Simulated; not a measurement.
# Ionising rhenium step by step, Re³⁸⁺ to Re⁵⁶⁺

How much does each further electron of rhenium cost? Each ion is computed in its NIST ground configuration. Each value is a difference of total energies (Δ-SCF).

Program: a radial shooting solver on a logarithmic mesh, Libxc functionals. Level of theory: scalar-relativistic Kohn-Sham, BLYP, spin-polarised, spherical densities, finite nucleus; open shells are filled with parallel spins first. These are calculated values, not measurements, unless marked.

## (1) Starting point

| Item | Value |
| --- | --- |
| element | rhenium (Z = 75) |
| charges | 38 to 56 |
| first configuration | [Kr] 4d1 |
| last configuration | [Ar] 3d1 |

Outer shells as boxes (Hund's rule):

Re³⁸⁺
```
[Kr] core
4d [↑ ][  ][  ][  ][  ]
```

Re⁵⁶⁺
```
[Ar] core
3d [↑ ][  ][  ][  ][  ]
```

## (2) Re³⁸⁺, [Kr] 4d1

The run's settings:

```text
Z 75
configuration [Kr] 4d1
relativity scalar-relativistic
functional b88,lyp
spin polarised
nucleus finite rms 5.3698 fm
c 137.035999084
```

## (3) Re³⁹⁺, [Kr]

Input: that of step 2 with these lines changed.

```diff
@@ -1,3 +1,3 @@
 Z 75
-configuration [Kr] 4d1
+configuration [Kr]
 relativity scalar-relativistic
```

## (4) Re⁴⁰⁺, [Ar] 3d10 4s2 4p5

Input: that of step 3 with these lines changed.

```diff
@@ -1,3 +1,3 @@
 Z 75
-configuration [Kr]
+configuration [Ar] 3d10 4s2 4p5
 relativity scalar-relativistic
```

## (5) Re⁴¹⁺, [Ar] 3d10 4s2 4p4

The run's settings:

```text
Z 75
configuration [Ar] 3d10 4s2 4p4 5s0 4d0
relativity scalar-relativistic
functional b88,lyp
spin polarised
nucleus finite rms 5.3698 fm
c 137.035999084
```

## (6) Re⁴²⁺, [Ar] 3d10 4s2 4p3

The run's settings:

```text
Z 75
configuration [Ar] 3d10 4s2 4p3
relativity scalar-relativistic
functional b88,lyp
spin polarised
nucleus finite rms 5.3698 fm
c 137.035999084
```

## (7) Re⁴³⁺, [Ar] 3d10 4s2 4p2

The run's settings:

```text
Z 75
configuration [Ar] 3d10 4s2 4p2
relativity scalar-relativistic
functional b88,lyp
spin polarised
nucleus finite rms 5.3698 fm
c 137.035999084
```

## (8) Re⁴⁴⁺, [Ar] 3d10 4s2 4p1

The run's settings:

```text
Z 75
configuration [Ar] 3d10 4s2 4p1
relativity scalar-relativistic
functional b88,lyp
spin polarised
nucleus finite rms 5.3698 fm
c 137.035999084
```

## (9) Re⁴⁵⁺, [Ar] 3d10 4s2

The run's settings:

```text
Z 75
configuration [Ar] 3d10 4s2
relativity scalar-relativistic
functional b88,lyp
spin polarised
nucleus finite rms 5.3698 fm
c 137.035999084
```

## (10) Re⁴⁶⁺, [Ar] 3d10 4s1

Input: that of step 9 with these lines changed.

```diff
@@ -1,3 +1,3 @@
 Z 75
-configuration [Ar] 3d10 4s2
+configuration [Ar] 3d10 4s1
 relativity scalar-relativistic
```

## (11) Re⁴⁷⁺, [Ar] 3d10

Input: that of step 10 with these lines changed.

```diff
@@ -1,3 +1,3 @@
 Z 75
-configuration [Ar] 3d10 4s1
+configuration [Ar] 3d10 4s0 4p0
 relativity scalar-relativistic
```

## (12) Re⁴⁸⁺, [Ar] 3d9

The run's settings:

```text
Z 75
configuration [Ar] 3d9
relativity scalar-relativistic
functional b88,lyp
spin polarised
nucleus finite rms 5.3698 fm
c 137.035999084
```

## (13) Re⁴⁹⁺, [Ar] 3d8

Input: that of step 12 with these lines changed.

```diff
@@ -1,3 +1,3 @@
 Z 75
-configuration [Ar] 3d9
+configuration [Ar] 3d8 4s0 4p0
 relativity scalar-relativistic
```

## (14) Re⁵⁰⁺, [Ar] 3d7

Input: that of step 13 with these lines changed.

```diff
@@ -1,3 +1,3 @@
 Z 75
-configuration [Ar] 3d8 4s0 4p0
+configuration [Ar] 3d7
 relativity scalar-relativistic
```

## (15) Re⁵¹⁺, [Ar] 3d6

Input: that of step 14 with these lines changed.

```diff
@@ -1,3 +1,3 @@
 Z 75
-configuration [Ar] 3d7
+configuration [Ar] 3d6
 relativity scalar-relativistic
```

## (16) Re⁵²⁺, [Ar] 3d5

Input: that of step 15 with these lines changed.

```diff
@@ -1,3 +1,3 @@
 Z 75
-configuration [Ar] 3d6
+configuration [Ar] 3d5
 relativity scalar-relativistic
```

## (17) Re⁵³⁺, [Ar] 3d4

Input: that of step 16 with these lines changed.

```diff
@@ -1,3 +1,3 @@
 Z 75
-configuration [Ar] 3d5
+configuration [Ar] 3d4
 relativity scalar-relativistic
```

## (18) Re⁵⁴⁺, [Ar] 3d3

Input: that of step 17 with these lines changed.

```diff
@@ -1,3 +1,3 @@
 Z 75
-configuration [Ar] 3d4
+configuration [Ar] 3d3 4s0 4p0
 relativity scalar-relativistic
```

## (19) Re⁵⁵⁺, [Ar] 3d2

Input: that of step 18 with these lines changed.

```diff
@@ -1,3 +1,3 @@
 Z 75
-configuration [Ar] 3d3 4s0 4p0
+configuration [Ar] 3d2
 relativity scalar-relativistic
```

## (20) Re⁵⁶⁺, [Ar] 3d1

Input: that of step 19 with these lines changed.

```diff
@@ -1,3 +1,3 @@
 Z 75
-configuration [Ar] 3d2
+configuration [Ar] 3d1
 relativity scalar-relativistic
```

**Question.** What will these runs give? Wanted: for each run, species; configuration; Δ-SCF; −ε(HOMO); NIST; error.

The runs gave:

```csv
species,configuration,Δ-SCF (eV),−ε(HOMO) (eV),NIST (eV),error (%)
Re³⁸⁺,[Kr] 4d1,1687.5,1661.0,1696 (theory),-0.5
Re³⁹⁺,[Kr],1943.5,1917.5,1912 (theory),+1.6
Re⁴⁰⁺,[Ar] 3d10 4s2 4p5,1997.6,1971.7,1966 (theory),+1.6
Re⁴¹⁺,[Ar] 3d10 4s2 4p4,2051.3,2025.7,2025 (theory),+1.3
Re⁴²⁺,[Ar] 3d10 4s2 4p3,2120.8,2093.9,2080 (theory),+2.0
Re⁴³⁺,[Ar] 3d10 4s2 4p2,2176.5,2149.8,2240 (theory),-2.8
Re⁴⁴⁺,[Ar] 3d10 4s2 4p1,2231.6,2205.4,2302 (theory),-3.1
Re⁴⁵⁺,[Ar] 3d10 4s2,2463.4,2437.3,2450 (theory),+0.5
Re⁴⁶⁺,[Ar] 3d10 4s1,2526.7,2499.9,2514.5 (semi-emp.),+0.5
Re⁴⁷⁺,[Ar] 3d10,4240.8,4178.9,4214 (exp.),+0.6
Re⁴⁸⁺,[Ar] 3d9,4369.6,4307.2,4335 (theory),+0.8
Re⁴⁹⁺,[Ar] 3d8,4499.4,4436.6,4468 (theory),+0.7
Re⁵⁰⁺,[Ar] 3d7,4630.1,4566.9,4609 (theory),+0.5
Re⁵¹⁺,[Ar] 3d6,4761.5,4698.0,4745 (theory),+0.3
Re⁵²⁺,[Ar] 3d5,4931.6,4865.7,4877 (theory),+1.1
Re⁵³⁺,[Ar] 3d4,5068.5,5002.1,5099 (theory),-0.6
Re⁵⁴⁺,[Ar] 3d3,5206.4,5139.6,5236 (theory),-0.6
Re⁵⁵⁺,[Ar] 3d2,5345.1,5277.9,5388 (theory),-0.8
```

In words: Reference values: NIST Atomic Spectra Database (exp. measured, semi-emp. semi-empirical, theory a theoretical value adopted there). The steepest step, after dividing by the final charge, comes at Re⁴⁷⁺ in [Ar] 3d10, where the value goes from 2526.7 to 4240.8 eV. There the highest level belongs to another shell. Against the measured or semi-empirical entries the Δ-SCF values err by +0.6 % on average (signed), at worst +0.6 % (Re⁴⁷⁺). Minus the highest eigenvalue gives 98 to 99 % of the Δ-SCF value along the ladder. Open shells are spherical and high-spin; term and fine-structure splittings are not resolved. Spin-orbit splitting is averaged out at the scalar-relativistic level.

**Sources of the measured values.**

From NIST Atomic Spectra Database: ionisation energy of Re⁴⁷⁺ 4214 ± 4 eV.

Run times: 19 timed runs behind this took 0.12 to 0.19 s of wall time each (median 0.15 s), on one thread (processor not recorded).
